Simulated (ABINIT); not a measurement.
# BIr (P-6m2) in ABINIT: convergence with pawecutdg

Aim: find how far pawecutdg must go before the results for BIr settle, at LDA. This setting moves, with any that are tied to it; all else stays.

Everything below comes from runs of ABINIT 10.8.3 (patched build). Logs are shortened: lines on timing, memory, paths and dates and some standing lists are left out, and cuts for length are marked. The log counts tension as positive stress, the text compression.

## Step 1: The structure

It takes space group P-6m2 (No. 187, hexagonal). Conventional cell: a = 3.042 Å, b = 3.042 Å, c = 2.703 Å, α = 90.00°, β = 90.00°, γ = 120.00°. Ir (site symmetry -6m2) has 6 B at 2.22 Å as nearest neighbours. B (site symmetry -6m2) has 6 Ir at 2.22 Å as nearest neighbours.

The cell comes from a database or a generator and needn't be the stable form of this composition.

## Step 2: With pawecutdg 16 Ha

File run.abi:

```
# Pseudopotentials
pp_dirpath "./"
pseudos "Ir.LDA_PW-JTH.xml, B.LDA_PW-JTH.xml"

# Structure
acell 3.0421080792 3.0421080792 2.70297231 Angstrom
rprim
     1.0000000000     0.0000000000     0.0000000000
    -0.5000000000     0.8660254038     0.0000000000
     0.0000000000     0.0000000000     1.0000000000
ntypat 2
znucl 77 5
natom 2
typat 1 2
xcart
     1.5210540398     0.8781809591     0.0000000000
     0.0000000000     0.0000000000     1.3514861550 Angstrom

# Plane-wave basis
ecut 16.0
pawecutdg 16.0

# k points
kptopt 1
ngkpt 10 10 10
nshiftk 1
shiftk 0.0 0.0 0.0

# Exchange and correlation
ixc 7

# Bands and occupations
nband 13
occopt 4
tsmear 0.05 eV

# SCF cycle
nstep 100
tolvrs 1.0e-9

# Output
iomode 3
prtwf 0
prtden 0
prteig 0
prtebands 0
```

Potentials or basis: JTH PAW LDA v2.0.

On the command line:

```sh
> abinit run.abi > log 2>&1
```

Run time: 15 s. Hardware: 1 thread of Arm Neoverse V1, shared host; peak memory 0.08 GiB.

Results (log left out):

* Free energy: -2183.6338 eV
* Pressure: -11.1 GPa
* Band gap on the k mesh: none (metal or under the smearing width)

## Step 3: With pawecutdg 19.2

run.abi: that of step 2 with these lines changed.

```diff
@@ -20,3 +20,3 @@
 ecut 16.0
-pawecutdg 16.0
+pawecutdg 19.2
```

Potentials or basis: JTH PAW LDA v2.0.

On the command line:

```sh
> abinit run.abi > log 2>&1
```

It took 15 s on 1 thread of Arm Neoverse V1, shared host; peak memory 0.08 GiB.

The run converged. Its results:

```
Free energy            : -2183.6332 eV
Pressure               : -11.1 GPa
Band gap on the k mesh : none (metal or under the smearing width)
```

## Step 4: With pawecutdg 24

run.abi: that of step 3 with these lines changed.

```diff
@@ -20,3 +20,3 @@
 ecut 16.0
-pawecutdg 19.2
+pawecutdg 24.0
```

On the command line:

```sh
> abinit run.abi > log 2>&1
```

Run time: 15 s. Hardware: 1 thread of Arm Neoverse V1, shared host; peak memory 0.08 GiB.

The run converged. Its results:

- Free energy: -2183.6323 eV
- Pressure: -11.2 GPa
- Band gap on the k mesh: none (metal or under the smearing width)

## Step 5: With pawecutdg 28.8

run.abi: that of step 4 with these lines changed.

```diff
@@ -20,3 +20,3 @@
 ecut 16.0
-pawecutdg 24.0
+pawecutdg 28.8
```

On the command line:

```sh
> abinit run.abi > log 2>&1
```

It took 15 s on 1 thread of Arm Neoverse V1, shared host; peak memory 0.08 GiB.

It converged, with:

```
Free energy            : -2183.6328 eV
Pressure               : -11.2 GPa
Band gap on the k mesh : none (metal or under the smearing width)
```

## Step 6: With pawecutdg 35.2

run.abi: that of step 5 with these lines changed.

```diff
@@ -20,3 +20,3 @@
 ecut 16.0
-pawecutdg 28.8
+pawecutdg 35.2
```

Potentials or basis: JTH PAW LDA v2.0.

On the command line:

```sh
> abinit run.abi > log 2>&1
```

It took 15 s on 1 thread of Arm Neoverse V1, shared host; peak memory 0.08 GiB.

The run converged. Its results:

```
Free energy            : -2183.6327 eV
Pressure               : -11.2 GPa
Band gap on the k mesh : none (metal or under the smearing width)
```

## Step 7: With pawecutdg 43.2

run.abi: that of step 6 with these lines changed.

```diff
@@ -20,3 +20,3 @@
 ecut 16.0
-pawecutdg 35.2
+pawecutdg 43.2
```

On the command line:

```sh
> abinit run.abi > log 2>&1
```

It took 15 s on 1 thread of Arm Neoverse V1, shared host; peak memory 0.09 GiB.

The run converged. Its results:

| Property | Result |
| --- | --- |
| Free energy | -2183.6325 eV |
| Pressure | -11.2 GPa |
| Band gap on the k mesh | none (metal or under the smearing width) |

## Step 8: With pawecutdg 52.8

run.abi: that of step 7 with these lines changed.

```diff
@@ -20,3 +20,3 @@
 ecut 16.0
-pawecutdg 43.2
+pawecutdg 52.8
```

Potentials or basis: JTH PAW LDA v2.0.

On the command line:

```sh
> abinit run.abi > log 2>&1
```

run.abo:

```text
.Version 10.8.3 of ABINIT
 Symmetries : space group P-6 m 2 (#187); Bravais hP (primitive hexag.)
================================================================================
 Values of the parameters that define the memory need of the present run
     intxc =       0    ionmov =       0      iscf =      17    lmnmax =      18
     lnmax =       6     mgfft =      24  mpssoang =       3    mqgrid =    3001
     natom =       2  nloc_mem =       2    nspden =       1   nspinor =       1
    nsppol =       1      nsym =      12    n1xccc =       1    ntypat =       2
    occopt =       4   xclevel =       1
       mpw =         458          nfft =       11520          nkpt =          84
 PAW method is used; the additional fine FFT grid is defined by:
   mgfftf=        40    nfftf =     57600
================================================================================
================================================================================

--------------------------------------------------------------------------------
------------- Echo of variables that govern the present computation ------------
--------------------------------------------------------------------------------
 -outvars: echo values of preprocessed input variables --------
            acell      5.7487511151E+00  5.7487511151E+00  5.1078773918E+00 Bohr
              amu      1.92220000E+02  1.08110000E+01
             ecut      1.60000000E+01 Hartree
                       outvar_i_n : Printing only first  50 k-points.
              ixc           7
                       outvar_i_n : Printing only first  50 k-points.
         kptrlatt       10    0    0      0   10    0      0    0   10
          kptrlen      5.10787739E+01
            natom           2
            nband          13
            ngfft          24      24      20
          ngfftdg          40      40      36
             nkpt          84
            nstep         100
             nsym          12
           ntypat           2
                       prtocc : prtvol=0, do not print more k-points.
           occopt           4
        pawecutdg      5.28000000E+01 Hartree
           prtden           0
        prtebands           0
           prteig           0
            prtwf           0
            rprim      1.0000000000E+00  0.0000000000E+00  0.0000000000E+00
                      -5.0000000000E-01  8.6602540380E-01  0.0000000000E+00
                       0.0000000000E+00  0.0000000000E+00  1.0000000000E+00
          spgroup         187
           tolvrs      1.00000000E-09
           tsmear      1.83746611E-03 Hartree
            typat      1  2
           useylm           1
                       outvars : Printing only first  50 k-points.
           xangst      1.5210540398E+00  8.7818095910E-01  0.0000000000E+00
                       1.9999996815E-10 -1.3080745924E-10  1.3514861550E+00
            xcart      2.8743755579E+00  1.6595215017E+00  0.0000000000E+00
                       3.7794516499E-10 -2.4719027320E-10  2.5539386959E+00
             xred      6.6666666671E-01  3.3333333328E-01  0.0000000000E+00
                       4.0918416803E-11 -4.9650913011E-11  5.0000000000E-01
            znucl       77.00000    5.00000

================================================================================

 chkinp: Checking input parameters for consistency.

================================================================================
== DATASET  1 ==================================================================

--- !DatasetInfo
iteration_state: {dtset: 1, }
dimensions: {natom: 2, nkpt: 84, mband: 13, nsppol: 1, nspinor: 1, nspden: 1, mpw: 458, }
cutoff_energies: {ecut:  16.0, pawecutdg:  52.8, }
electrons: {nelect:   1.80000000E+01, charge:   0.00000000E+00, occopt:   4.00000000E+00, tsmear:   1.83746611E-03, }
meta: {optdriver: 0, ionmov: 0, optcell: 0, iscf: 17, paral_kgb: 0, }
...

 Exchange-correlation functional for the present dataset will be:
  LDA: Perdew-Wang 92 LSD fit to Ceperley-Alder data - ixc=7
  J.P.Perdew and Y.Wang, PRB 45, 13244 (1992)

[... 82 lines left out ...]
pressure_GPa:  -1.1233E+01
xred      :
- [  6.6667E-01,   3.3333E-01,   0.0000E+00, Ir]
- [  4.0918E-11,  -4.9651E-11,   5.0000E-01,  B]
cartesian_forces: # hartree/bohr
- [  3.74710287E-28,   2.16339085E-28,  -0.00000000E+00, ]
- [ -3.74710287E-28,  -2.16339085E-28,  -0.00000000E+00, ]
force_length_stats: {min:   4.32678170E-28, max:   4.32678170E-28, mean:   4.32678170E-28, }
...

 Integrated electronic density in atomic spheres:
 ------------------------------------------------
 Atom  Sphere_radius  Integrated_density
    1        2.51066         13.79152275
    2        1.70617          1.73050130

================================================================================

 ----iterations are completed or convergence reached----

 Mean square residual over all n,k,spin=   62.293E-07; max=  61.407E-05
 reduced coordinates (array xred) for    2 atoms
       0.666666666708      0.333333333284      0.000000000000
       0.000000000041     -0.000000000050      0.500000000000
 rms dE/dt=  1.7588E-27; max dE/dt=  0.0000E+00; dE/dt below (all hartree)
    1      -0.000000000000      0.000000000000      0.000000000000
    2       0.000000000000      0.000000000000      0.000000000000

 cartesian coordinates (angstrom) at end:
    1      1.52105403980000     0.87818095910000     0.00000000000000
    2      0.00000000020000    -0.00000000013081     1.35148615500000

 cartesian forces (hartree/bohr) at end:
    1      0.00000000000000     0.00000000000000    -0.00000000000000
    2     -0.00000000000000    -0.00000000000000    -0.00000000000000
 frms,max,avg= 2.4980686E-28 3.7471029E-28   0.000E+00  0.000E+00  0.000E+00 h/b

 cartesian forces (eV/Angstrom) at end:
    1      0.00000000000000     0.00000000000000    -0.00000000000000
    2     -0.00000000000000    -0.00000000000000    -0.00000000000000
 frms,max,avg= 1.2845585E-26 1.9268378E-26   0.000E+00  0.000E+00  0.000E+00 e/A
 length scales=  5.748751115099  5.748751115099  5.107877391812 bohr
              =  3.042108079200  3.042108079200  2.702972310000 angstroms
 Fermi (or HOMO) energy (hartree) =   0.45849   Average Vxc (hartree)=  -0.46794
 Eigenvalues (hartree) for nkpt=  84  k points:
 kpt#   1, nband= 13, wtk=  0.00100, kpt=  0.0000  0.0000  0.0000 (reduced coord)
  -1.37010   -1.36367   -1.36367   -0.02421    0.22468    0.27451    0.27451    0.42124
   0.42124    0.55681    0.66668    0.66668    0.70630
      occupation numbers for kpt#   1
   2.00000    2.00000    2.00000    2.00000    2.00000    2.00000    2.00000    2.00000
   2.00000    0.00000    0.00000    0.00000    0.00000
 prteigrs : prtvol=0 or 1, do not print more k-points.

--- !EnergyTerms
iteration_state     : {dtset: 1, }
comment             : Components of total free energy in Hartree
kinetic             :  1.13229712010958E+01
hartree             :  1.14515068186493E+01
xc                  : -4.73329397575300E+00
Ewald energy        : -6.94126513631914E+01
psp_core            :  4.70511931563328E+00
local_psp           : -4.10193671464927E+01
PAW spherical_terms :  7.43868627901978E+00
internal            : -8.02470288710389E+01
'-kT*entropy'       :  1.16516109166246E-05
total_energy        : -8.02470172194280E+01
total_energy_eV     : -2.18363258064574E+03
...

--- !EnergyTermsDC
iteration_state     : {dtset: 1, }
comment             : '"Double-counting" decomposition of free energy'
band_energy         : -4.94426327627527E+00
Ewald energy        : -6.94126513631914E+01
psp_core            :  4.70511931563328E+00
xc_dc               : -1.03503699590937E+01
PAW spherical_terms : -2.44868740748778E-01
internal            : -8.02470340236759E+01
'-kT*entropy'       :  1.16516109166246E-05
total_energy_dc     : -8.02470223720649E+01
total_energy_dc_eV  : -2.18363272085614E+03
...

--- !EnergyTermsWithPAWCore
iteration_state     : {dtset: 1, }
comment             : 'Components of total free energy, including PAW core contributions'
Total energy        : -1.78425285218585E+04
Total energy DC     : -1.78425285270112E+04
Total energy (eV)   : -4.85519935213224E+05
Total energy DC (eV): -4.85519935353435E+05
...

 Cartesian components of stress tensor (hartree/bohr^3)
  sigma(1 1)=  3.71117028E-04  sigma(3 2)=  0.00000000E+00
  sigma(2 2)=  3.71117027E-04  sigma(3 1)=  0.00000000E+00
  sigma(3 3)=  4.03185685E-04  sigma(2 1)=  0.00000000E+00

-Cartesian components of stress tensor (GPa)         [Pressure= -1.1233E+01 GPa]
- sigma(1 1)=  1.09186399E+01  sigma(3 2)=  0.00000000E+00
- sigma(2 2)=  1.09186399E+01  sigma(3 1)=  0.00000000E+00
- sigma(3 3)=  1.18621324E+01  sigma(2 1)=  0.00000000E+00

== END DATASET(S) ==============================================================
================================================================================

 -outvars: echo values of variables after computation  --------
            acell      5.7487511151E+00  5.7487511151E+00  5.1078773918E+00 Bohr
           etotal     -8.0247022372E+01
            fcart      3.7471028670E-28  2.1633908489E-28 -0.0000000000E+00
                      -3.7471028670E-28 -2.1633908489E-28 -0.0000000000E+00
            rprim      1.0000000000E+00  0.0000000000E+00  0.0000000000E+00
                      -5.0000000000E-01  8.6602540380E-01  0.0000000000E+00
                       0.0000000000E+00  0.0000000000E+00  1.0000000000E+00
           strten      3.7111702781E-04  3.7111702664E-04  4.0318568497E-04
                       0.0000000000E+00  0.0000000000E+00  0.0000000000E+00
           xangst      1.5210540398E+00  8.7818095910E-01  0.0000000000E+00
                       1.9999996815E-10 -1.3080745924E-10  1.3514861550E+00
             xred      6.6666666671E-01  3.3333333328E-01  0.0000000000E+00
                       4.0918416803E-11 -4.9650913011E-11  5.0000000000E-01
 Calculation completed.
```

Wall time 15 s (1 thread of Arm Neoverse V1, shared host); peak memory 0.09 GiB.

What came out:

```
Free energy            : -2183.6327 eV
Pressure               : -11.2 GPa
Band gap on the k mesh : none (metal or under the smearing width)
```

## Step 9: Result

```
pawecutdg  energy less the tightest run (meV/atom)  pressure (GPa)  SCF cycles  CPU time (s)  peak memory (GiB)
    16 Ha                                    -0.55          -11.10          10            15               0.08
     19.2                                    -0.25          -11.10          10            15               0.08
       24                                     0.21          -11.20          10            15               0.08
     28.8                                    -0.06          -11.20          10            15               0.08
     35.2                                     0.00          -11.15          10            15               0.08
     43.2                                     0.13          -11.19          10            15               0.09
     52.8                                     0.00          -11.23          10            15               0.09
```

Against the tightest run, the energy stays within 1 meV/atom from 16 Ha on; the pressure stays within 0.1 GPa from 24 on. The tightest run that finished is the yardstick and may itself not be fully converged.

Caveats: the atomic spheres overlap.
